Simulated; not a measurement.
**AlGaN2: a line through an energy map**

One line of a two-coordinate grid on AlGaN2 (P3m1, No. 156; 4 atoms in the cell): equal normal strain along x, y and z is varied, at amplitude of mode 4 (181 cm⁻¹) = −0.194 Å.

Program: an electronic-structure code. Level of theory: DFT PBEsol, scalar-relativistic, plane waves, PAW. These are calculated values, not measurements.

### Step 1. The system as given

Symmetry: P3m1, No. 156, trigonal system. The conventional cell has a = 3.147 Å, b = 3.147 Å, c = 5.096 Å, α = 90.00°, β = 90.00°, γ = 120.00°. Al (site symmetry 3m) has 4 N at 1.90 to 1.91 Å as nearest neighbours. Ga (site symmetry 3m) has 4 N at 1.93 to 1.96 Å as nearest neighbours. N (site symmetry 3m) is surrounded by 3 Al at 1.91 Å and 1 Ga at 1.96 Å. Around N (site symmetry 3m) lie 1 Al at 1.90 Å and 3 Ga at 1.93 Å.

As a file:

```xyz
4
Lattice="3.1466 0.0000 0.0000 -1.5733 2.7250 0.0000 0.0000 0.0000 5.0964" Properties=species:S:1:pos:R:3 pbc="T T T"
Al    0.0000    0.0000    5.0940
Ga    1.5733    0.9083    2.5340
N     1.5733    0.9083    0.5736
N     0.0000    0.0000    3.1961
```

It goes back to an entry of the Materials Project, which need not be the stable form.

It is the result of an earlier relaxation at this level (volume 10.92 Å³/atom; gap on the mesh: 2.82 eV).

### Step 2. Plan of the line

The energy is mapped over a normal mode and a strain (zone-centre modes of the cell shown) (x along [1 0 0], y along [1 2 0], z along [0 0 1] of the conventional cell).

The axes are (1) amplitude of mode 4 (181 cm⁻¹), largest displacement in the unstrained cell: 7 values from −0.291 Å; (2) equal normal strain along x, y and z: 7 values from −2.50 %.

Nothing else is relaxed (the pattern is fixed in fractional coordinates). Energies count from the relaxed high-symmetry cell. Points are written as (first, second).

The modes come from a phonon run on the reference cell, made beforehand.

The patterns, per unit of each coordinate (Å):

| atom | x1 | y1 | z1 |
| --- | --- | --- | --- |
| Al1 | 1.000 | 0.000 | 0.000 |
| Ga2 | -0.506 | 0.000 | 0.000 |
| N3 | 0.940 | 0.000 | 0.000 |
| N4 | -0.346 | 0.000 | 0.000 |

### Step 3. Point (−0.194 Å, −2.50 %)

input.yaml

```yaml
crystal:
  lattice:
    - [3.0679436018, 0.0, 0.0]
    - [-1.5339718009, 2.6569170965, 0.0]
    - [0.0, 0.0, 4.9689862492]
  atoms:
    - { symbol: Al, position: [-0.0616536757, 0.0, 0.999525953] }
    - { symbol: Ga, position: [0.6978800443, 0.3333333333, 0.4972083639] }
    - { symbol: "N", position: [0.6087027743, 0.3333333333, 0.1125411865] }
    - { symbol: "N", position: [0.0213551034, 0.0, 0.6271245066] }
basis:
  ecutwfc: 520.0
kpoints:
  mp_grid: { grid: [9, 9, 6] }
hamiltonian:
  xc: pbesol
  pseudopotentials: { kind: paw, paw: { folder: soft_1 } }
scf:
  occupations: { method: gaussian, width: 0.05 }
output:
  forces: true
  stress: true
  eigenvalues: true
```

Run with:

```
dft run input.yaml --threads 1 --pin off --max-ram 2048MiB --backend cpu --events-out ev --progress --plain --runs-dir out
```

Log, cut to the lines that bear on the results:

```text
Warning: <dir> the record states the generating functional pbe (its physics header spells it `PBE`), which answers neither for hamiltonian.xc's functional nor for the pbesol family's — results may be inconsistent (PPs are generated against a specific XC)
[...]
Warning: RAYON_NUM_THREADS=1 ignored (pool sized by the plan → 1); use --threads N
[...]
Pseudopotentials: kind: paw
Pseudopotential: Al, paw, valence charge 3, recommended cutoff 420 eV (normal), <dir>
Pseudopotential: Ga, paw, valence charge 13, recommended cutoff 420 eV (normal), <dir>
Pseudopotential: N, paw, valence charge 5, recommended cutoff 420 eV (normal), <dir>
Functional definition: PBEsol
[...]
Crystal: 4 atoms, lattice volume = 40.504 Å³
Basis set: ecut = 520 eV, 1099 PW (Γ), exchange–correlation on 48×48×80 points (8 copies of the dense FFT grid, shifted against one another)
Bands: 17, of which v1, the nominal top of the filled ones, is band 13 counted from 1 (12 counted from 0)
Symmetry: 1 space group operations
Space group: P1 (ITA 1), of the structure as read, at distance tolerance 3.4e-5 Å
k-points: 244 of 486 (time reversal used)
[...]
SCF iter   1: F=—  HF=-5030.595448 eV  |F-HF|=—  |Δ(HF+E_count)|=         —  Δρ=1.30e-1  dr2=6.64e0  ethr=3.10e-3  ⟨swp⟩=5.0  Hψ=19643  notcnv=0
[...]
SCF iter   8: F=-5028.504543 eV  HF=-5028.504543 eV  |F-HF|=5.76e-9  |Δ(HF+E_count)|=   4.04e-8  Δρ=4.12e-6  dr2=8.39e-9  ethr=3.85e-10  ⟨swp⟩=4.0  Hψ=14484  notcnv=0
[...]
SCF converged after 8 iterations
Free energy (F): -5028.504543 eV
[...]
E sigma→0 (E₀):  -5028.504543 eV
Fermi energy:    11.181587 eV
[...]
--- Forces (eV/Å), atoms counted from 1 ---
  atom   1  Al     0.63343021    -0.07528475    -0.09306639
  atom   2  Ga    -0.88437813     0.09182167    -0.26772997
  atom   3  N      0.23989796     0.03569834     0.14620920
  atom   4  N      0.01104056    -0.05223506     0.21463004
[...]
--- Stress (GPa, compression-positive) ---
       16.205249      -0.611894       1.252995
       -0.611856      17.697607      -0.023742
        1.253002      -0.023780      15.889448
  P = ⅓ Tr σ = 16.5974 GPa (165.974 kbar)
--- Band table (eV; the first three rows and the last of 244) ---
  k-point 0: bands = ["-6.7958", "-5.2116", "-3.8132", "-3.8059", "-3.4810", "-3.4633", "-2.7170", "2.3876", "8.2648", "8.2753", "9.2584", "9.4016", "9.6134", "12.7498", "15.4419", "19.2903", "19.9098"]
[...]
```

It took 23 s on 1 thread of AMD EPYC 7R43 (Zen 3), shared host; peak memory 0.58 GiB.

That is 284 meV from the zero.

### Step 4. Grid point (−0.194 Å, −1.67 %)

input.yaml: that of step 3 with these lines changed.

```diff
@@ -2,5 +2,5 @@
   lattice:
-    - [3.0679436018, 0.0, 0.0]
-    - [-1.5339718009, 2.6569170965, 0.0]
-    - [0.0, 0.0, 4.9689862492]
+    - [3.094060455, 0.0, 0.0]
+    - [-1.5470302275, 2.6795349549, 0.0]
+    - [0.0, 0.0, 5.0112863372]
   atoms:
@@ -23 +23,5 @@
   eigenvalues: true
+  write_density: true
+  write_potential: true
+  elf: true
+  volumetric_format: npy
```

Run with:

```
dft run input.yaml --threads 1 --pin off --max-ram 2048MiB --backend cpu --events-out ev --progress --plain --runs-dir out
```

Log:

```text
Warning: <dir> the record states the generating functional pbe (its physics header spells it `PBE`), which answers neither for hamiltonian.xc's functional nor for the pbesol family's — results may be inconsistent (PPs are generated against a specific XC)
Warning: <dir> the record states the generating functional pbe (its physics header spells it `PBE`), which answers neither for hamiltonian.xc's functional nor for the pbesol family's — results may be inconsistent (PPs are generated against a specific XC)
Warning: <dir> the record states the generating functional pbe (its physics header spells it `PBE`), which answers neither for hamiltonian.xc's functional nor for the pbesol family's — results may be inconsistent (PPs are generated against a specific XC)
Warning: RAYON_NUM_THREADS=1 ignored (pool sized by the plan → 1); use --threads N
Engine: dft, x86_64-unknown-linux-gnu
[... 5 set-up lines as earlier in the session ...]
  exchange = pbesol_x
  correlation = pbesol_c
Crystal: 4 atoms, lattice volume = 41.547 Å³
Basis set: ecut = 520 eV, 1099 PW (Γ), exchange–correlation on 48×48×80 points (8 copies of the dense FFT grid, shifted against one another)
Bands: 17, of which v1, the nominal top of the filled ones, is band 13 counted from 1 (12 counted from 0)
[... 1 set-up line as earlier in the session ...]
Space group: P1 (ITA 1), of the structure as read, at distance tolerance 3.5e-5 Å
k-points: 244 of 486 (time reversal used)
Non-local potential: Al, projectors of the file, l = 0: 2, l = 1: 2, l = 2: 1
Non-local potential: Ga, projectors of the file, l = 0: 2, l = 1: 2, l = 2: 3, l = 3: 1
Non-local potential: N, projectors of the file, l = 0: 2, l = 1: 2, l = 2: 1
PAW form: soft (Blöchl's): semilocal exchange-correlation on the pseudo side does not see the compensation charge
PAW frozen core: Al, regenerated for the run's functional, and the local potential with it (the file was generated under x = pbe(κ = 0.804, μ = 0.2195149727645171), c = pbe(β = 0.06672455060314922))
PAW frozen core: Ga, regenerated for the run's functional, and the local potential with it (the file was generated under x = pbe(κ = 0.804, μ = 0.2195149727645171), c = pbe(β = 0.06672455060314922))
PAW frozen core: N, regenerated for the run's functional, and the local potential with it (the file was generated under x = pbe(κ = 0.804, μ = 0.2195149727645171), c = pbe(β = 0.06672455060314922))
PAW one-centre angular grid: Al, 110 points (default); XC on 64 Gauss nodes
PAW one-centre angular grid: Ga, 590 points (default); XC on 64 Gauss nodes
PAW one-centre angular grid: N, 110 points (default); XC on 64 Gauss nodes
Initial density: superposition of atomic densities (chi_scale 0.1, normalization cell, long waves kept (reshape's long-wave potential 0.13 eV rms))
Initial wavefunctions: pseudopotential atomic-orbital guess
Functional: x = pbesol(κ = 0.804, μ = 0.12345679012345678), c = pbesol(β = 0.046)
SCF iter   1: F=—  HF=-5030.590020 eV  |F-HF|=—  |Δ(HF+E_count)|=         —  Δρ=1.26e-1  dr2=6.40e0  ethr=3.10e-3  ⟨swp⟩=4.9  Hψ=19647  notcnv=0
preconditioner: auto → none  [insulator: Δε(μ)=3.990 eV  Ē_g=16.696 eV  σ=0.050 eV  W_gap=1.00  n_scr=10 (ndim 8)  ℏωp=29.4 eV  f_vac=0.000  D(μ)=0.00/eV (n_scr^D=0)  ε∞_Penn≈4.1]
SCF iter   2: F=—  HF=-5028.704979 eV  |F-HF|=—  |Δ(HF+E_count)|=    1.89e0  Δρ=3.79e-2  dr2=3.70e-1  ethr=3.10e-3  ⟨swp⟩=2.9  Hψ=10707  notcnv=0
SCF iter   3: F=—  HF=-5028.602106 eV  |F-HF|=—  |Δ(HF+E_count)|=   1.03e-1  Δρ=1.43e-2  dr2=4.22e-2  ethr=1.42e-3  ⟨swp⟩=2.7  Hψ=7682  notcnv=0
SCF iter   4: F=—  HF=-5028.594858 eV  |F-HF|=—  |Δ(HF+E_count)|=   7.25e-3  Δρ=3.12e-3  dr2=6.07e-3  ethr=1.62e-4  ⟨swp⟩=2.1  Hψ=8147  notcnv=0
SCF iter   5: F=—  HF=-5028.591573 eV  |F-HF|=—  |Δ(HF+E_count)|=   3.29e-3  Δρ=3.85e-4  dr2=2.79e-5  ethr=2.34e-5  ⟨swp⟩=2.0  Hψ=8236  notcnv=0
SCF iter   6: F=—  HF=-5028.591581 eV  |F-HF|=—  |Δ(HF+E_count)|=   8.79e-6  Δρ=9.92e-5  dr2=1.64e-6  ethr=1.07e-7  ⟨swp⟩=2.9  Hψ=7661  notcnv=0
SCF iter   7: F=-5028.591582 eV  HF=-5028.591582 eV  |F-HF|=9.19e-8  |Δ(HF+E_count)|=   7.44e-7  Δρ=1.57e-5  dr2=9.61e-8  ethr=3.85e-10  ⟨swp⟩=9.0  Hψ=32916  notcnv=0
SCF 1 converged in 7 iterations: F = -5028.591582 eV  dr2 = 9.61e-8
SCF converged after 7 iterations
Free energy (F): -5028.591582 eV
Harris-Foulkes:  -5028.591582 eV  (|F-HF|=9.19e-8)
Internal energy: -5028.591582 eV  (E = F + TS)
E sigma→0 (E₀):  -5028.591582 eV
Fermi energy:    10.727269 eV
--- Per-component energies (eV) ---
  E_band       = 14.191088
  E_kinetic    = 400.228160
  E_local      = -1967.657321  (includes V_loc(G=0)·N_el)
  E_nonlocal   = -7.974606
  E_hartree    = 1144.771927
  E_xc         = -220.643039
  E_vxc        = -238.888154  (∫ρ·V_xc dr)
  E_paw        = -2661.268065  (= ΣΔE_a)
  E_vpaw       = -461.063092  (= ΣTr[D̂ρ^β])
  E_aug_tail   = -0.000049  (compensation charges beyond the density's cutoff)
  E_ewald      = -1716.986904
  E_core_change = 0.938316  (= ΣΔE_core)
  E_smearing   = -0.000000  (= −TS)
  E_closure    = -0.000000  (closes the sum)
  Σ components = -5028.591582   (vs F -5028.591582, Δ=0.00e0)
--- Forces (eV/Å), atoms counted from 1 ---
  atom   1  Al     0.63340432    -0.07287212    -0.09444742
  atom   2  Ga    -0.86635104     0.08835012    -0.22570418
  atom   3  N      0.26996199     0.03384131     0.13776345
  atom   4  N     -0.03700569    -0.04932026     0.18228821
  max |Σ_I F_I| component: 9.99e-5 eV/Å
--- Stress (GPa, compression-positive) ---
        9.738192      -0.370187       1.126879
       -0.370149      11.219875      -0.024003
        1.126888      -0.024041       9.847217
  P = ⅓ Tr σ = 10.2684 GPa (102.684 kbar)
--- Band table (eV; the first three rows and the last of 244) ---
  k-point 0: bands = ["-6.9456", "-5.4513", "-4.1448", "-4.1393", "-3.8385", "-3.8215", "-3.0616", "2.1856", "7.9444", "7.9558", "8.9009", "9.0493", "9.2513", "12.2033", "14.8982", "18.7565", "19.3954"]
  k-point 1: bands = ["-6.8520", "-5.5066", "-4.1447", "-4.1392", "-3.8388", "-3.8219", "-3.2751", "2.6479", "7.9693", "7.9993", "8.3730", "8.8942", "9.1818", "12.7502", "14.9530", "18.5910", "19.4640"]
  k-point 2: bands = ["-6.6060", "-5.6810", "-4.1445", "-4.1387", "-3.8393", "-3.8226", "-3.6468", "3.7653", "7.0168", "8.0340", "8.1158", "8.8408", "9.0494", "13.6909", "15.0145", "18.3335", "19.3658"]
  k-point 243: bands = ["-5.8162", "-4.9593", "-4.0056", "-3.9564", "-3.8196", "-3.4444", "-2.5134", "3.2590", "4.0612", "5.4177", "6.2315", "7.5346", "7.7999", "14.6243", "15.6293", "16.5608", "18.7697"]
```

Wall time 28 s (1 thread of AMD EPYC 7R43 (Zen 3), shared host); peak memory 0.57 GiB.

Density in a lattice plane of the grid's cell (edges 3.09 and 5.01 Å, at 0.000 of the third edge), which holds Al and N.

Ten even steps from ' ' (0.05 e/Å³) to '@' (3.51 e/Å³):
```
                            
                            
....                        
::::..                  ..::
++==--..              ..::==
@@%%**--..          ..::==##
@@@@%%==::..        ..::**@@
@@@@%%==::..        ..::**@@
%%##++--....      ....::==**
----::....    ..........::--
......                  ....
                            
                            
                            
                            
                            
          ........          
        ..........          
        ..........          
                            
```
Columns run along the first of these edges and rows up along the second, over one cell in 14 and 20 even steps from the bottom left corner. Atoms in the plane (fractional): Al at (0.94, 1.00), N at (0.02, 0.63).

ELF in the same plane.

Ten even steps from ' ' (0.01) to '@' (0.89):
```
      ::--==++++++==..      
::::::....::::::::::......::
%%%%**--....    ....::==**%%
@@@@%%**==..      ::==##@@@@
@@@@@@%%**--..  ..::++%%@@@@
**##%%%%##++::....--**%%%%%%
  ::**%%%%++::....--**%%##==
..::**%%%%++::..::--**%%%%==
****%%%%##==::::::::++%%%%##
%%%%%%##++--::::::::--**%%%%
####**++--::::::::::::==**##
==----::......::::::::::--==
....    ....................
      ....::::--::::....    
  ....::--==++++==--::....  
....--==**********++==::..  
  ::==**##########**++::..  
  ..==##%%%%%%%%%%##++::    
    --##%%%%%%%%%%##++..    
    ..++############--    --
```
Columns run along the first of these edges and rows up along the second, over one cell in 14 and 20 even steps from the bottom left corner. Atoms in the plane (fractional): Al at (0.94, 1.00), N at (0.02, 0.63).

Both are smooth fields of the valence electrons: close to the nuclei they are not physical.

The highest ELF values outside the cores: 0.90 on the N–Al line, 0.8 Å from N; 0.85 on the N–Ga line, 0.7 Å from N; 0.83 in the shell around N, 0.7 Å from N.

That is 197 meV from the zero.

### Step 5. Grid point (−0.194 Å, −0.83 %)

input.yaml: that of step 4 with these lines changed.

```diff
@@ -2,5 +2,5 @@
   lattice:
-    - [3.094060455, 0.0, 0.0]
-    - [-1.5470302275, 2.6795349549, 0.0]
-    - [0.0, 0.0, 5.0112863372]
+    - [3.1204919691, 0.0, 0.0]
+    - [-1.5602459846, 2.7024253176, 0.0]
+    - [0.0, 0.0, 5.0540960649]
   atoms:
@@ -23,5 +23 @@
   eigenvalues: true
-  write_density: true
-  write_potential: true
-  elf: true
-  volumetric_format: npy
```

Run with:

```
dft run input.yaml --threads 1 --pin off --max-ram 2048MiB --backend cpu --events-out ev --progress --plain --runs-dir out
```

Log, cut to the lines that bear on the results:

```text
[...]
SCF converged after 7 iterations
Free energy (F): -5028.640738 eV
[...]
E sigma→0 (E₀):  -5028.640738 eV
Fermi energy:    10.281367 eV
[...]
--- Forces (eV/Å), atoms counted from 1 ---
  atom   1  Al     0.63246510    -0.07052325    -0.09563954
  atom   2  Ga    -0.84810278     0.08496158    -0.18628408
  atom   3  N      0.29782765     0.03209250     0.12745714
  atom   4  N     -0.08218007    -0.04653172     0.15437518
[...]
--- Stress (GPa, compression-positive) ---
        3.867398      -0.148299       1.011316
       -0.148263       5.335086      -0.024100
        1.011324      -0.024138       4.360610
  P = ⅓ Tr σ = 4.5210 GPa (45.210 kbar)
--- Band table (eV; the first three rows and the last of 244) ---
  k-point 0: bands = ["-7.0925", "-5.6892", "-4.4744", "-4.4706", "-4.1925", "-4.1763", "-3.4007", "1.9881", "7.6303", "7.6429", "8.5514", "8.7047", "8.8973", "11.6654", "14.3629", "18.2312", "18.8892"]
[...]
```

Run time: 25 s. Hardware: 1 thread of AMD EPYC 7R43 (Zen 3), shared host; peak memory 0.58 GiB.

That is 148 meV from the zero.

### Step 6. The run at (−0.194 Å, 0.00 %)

input.yaml: that of step 5 with these lines changed.

```diff
@@ -2,5 +2,5 @@
   lattice:
-    - [3.1204919691, 0.0, 0.0]
-    - [-1.5602459846, 2.7024253176, 0.0]
-    - [0.0, 0.0, 5.0540960649]
+    - [3.1466088224, 0.0, 0.0]
+    - [-1.5733044112, 2.7250431759, 0.0]
+    - [0.0, 0.0, 5.096396153]
   atoms:
```

Run with:

```
dft run input.yaml --threads 1 --pin off --max-ram 2048MiB --backend cpu --events-out ev --progress --plain --runs-dir out
```

Log, cut to the lines that bear on the results:

```text
[...]
SCF converged after 8 iterations
Free energy (F): -5028.653700 eV
[...]
E sigma→0 (E₀):  -5028.653700 eV
Fermi energy:    9.853995 eV
[...]
--- Forces (eV/Å), atoms counted from 1 ---
  atom   1  Al     0.63068136    -0.06829011    -0.09660177
  atom   2  Ga    -0.83008560     0.08173528    -0.15024951
  atom   3  N      0.32298695     0.03048389     0.11590612
  atom   4  N     -0.12359027    -0.04392886     0.13098422
[...]
--- Stress (GPa, compression-positive) ---
       -1.325469       0.050303       0.907855
        0.050339       0.125585      -0.024070
        0.907861      -0.024108      -0.493760
  P = ⅓ Tr σ = -0.5645 GPa (-5.645 kbar)
--- Band table (eV; the first three rows and the last of 244) ---
  k-point 0: bands = ["-7.2332", "-5.9201", "-4.7943", "-4.7919", "-4.5347", "-4.5192", "-3.7261", "1.7992", "7.3295", "7.3435", "8.2179", "8.3755", "8.5593", "11.1487", "13.8483", "17.7266", "18.4027"]
[...]
```

It took 22 s on 1 thread of AMD EPYC 7R43 (Zen 3), shared host; peak memory 0.59 GiB.

On the map this point reads 135 meV.

### Step 7. Point (−0.194 Å, 0.83 %)

input.yaml: that of step 6 with these lines changed.

```diff
@@ -2,5 +2,5 @@
   lattice:
-    - [3.1466088224, 0.0, 0.0]
-    - [-1.5733044112, 2.7250431759, 0.0]
-    - [0.0, 0.0, 5.096396153]
+    - [3.1727256756, 0.0, 0.0]
+    - [-1.5863628378, 2.7476610343, 0.0]
+    - [0.0, 0.0, 5.1386962411]
   atoms:
```

Run with:

```
dft run input.yaml --threads 1 --pin off --max-ram 2048MiB --backend cpu --events-out ev --progress --plain --runs-dir out
```

Log, cut to the lines that bear on the results:

```text
Warning: <dir> the record states the generating functional pbe (its physics header spells it `PBE`), which answers neither for hamiltonian.xc's functional nor for the pbesol family's — results may be inconsistent (PPs are generated against a specific XC)
[...]
Warning: RAYON_NUM_THREADS=1 ignored (pool sized by the plan → 1); use --threads N
[...]
[... 5 set-up lines as earlier in the session ...]
[...]
Crystal: 4 atoms, lattice volume = 44.797 Å³
Basis set: ecut = 520 eV, 1177 PW (Γ), exchange–correlation on 48×48×80 points (8 copies of the dense FFT grid, shifted against one another)
Bands: 17, of which v1, the nominal top of the filled ones, is band 13 counted from 1 (12 counted from 0)
[... 1 set-up line as earlier in the session ...]
[...]
SCF iter   1: F=—  HF=-5030.384597 eV  |F-HF|=—  |Δ(HF+E_count)|=         —  Δρ=1.14e-1  dr2=5.74e0  ethr=3.10e-3  ⟨swp⟩=5.0  Hψ=19629  notcnv=0
[...]
SCF iter   8: F=-5028.633926 eV  HF=-5028.633926 eV  |F-HF|=2.84e-9  |Δ(HF+E_count)|=   1.80e-7  Δρ=5.06e-6  dr2=8.83e-9  ethr=3.85e-10  ⟨swp⟩=5.0  Hψ=19992  notcnv=0
[...]
SCF converged after 8 iterations
Free energy (F): -5028.633926 eV
[...]
E sigma→0 (E₀):  -5028.633926 eV
Fermi energy:    9.439261 eV
[...]
--- Forces (eV/Å), atoms counted from 1 ---
  atom   1  Al     0.62808864    -0.06613987    -0.09726251
  atom   2  Ga    -0.81207586     0.07862607    -0.11731668
  atom   3  N      0.34592381     0.02898650     0.10373234
  atom   4  N     -0.16194439    -0.04147262     0.11087779
[...]
--- Stress (GPa, compression-positive) ---
       -5.966183       0.230030       0.813968
        0.230065      -4.534241      -0.023979
        0.813974      -0.024017      -4.832664
  P = ⅓ Tr σ = -5.1110 GPa (-51.110 kbar)
--- Band table (eV; the first three rows and the last of 244) ---
  k-point 0: bands = ["-7.3700", "-6.1473", "-5.1082", "-5.1063", "-4.8688", "-4.8540", "-4.0414", "1.6164", "7.0379", "7.0534", "7.8955", "8.0571", "8.2325", "10.6460", "13.3475", "17.2358", "17.9293"]
[...]
```

It took 22 s on 1 thread of AMD EPYC 7R43 (Zen 3), shared host; peak memory 0.59 GiB.

On the map this point reads 155 meV.

(Part 1 of 2 ends here.)
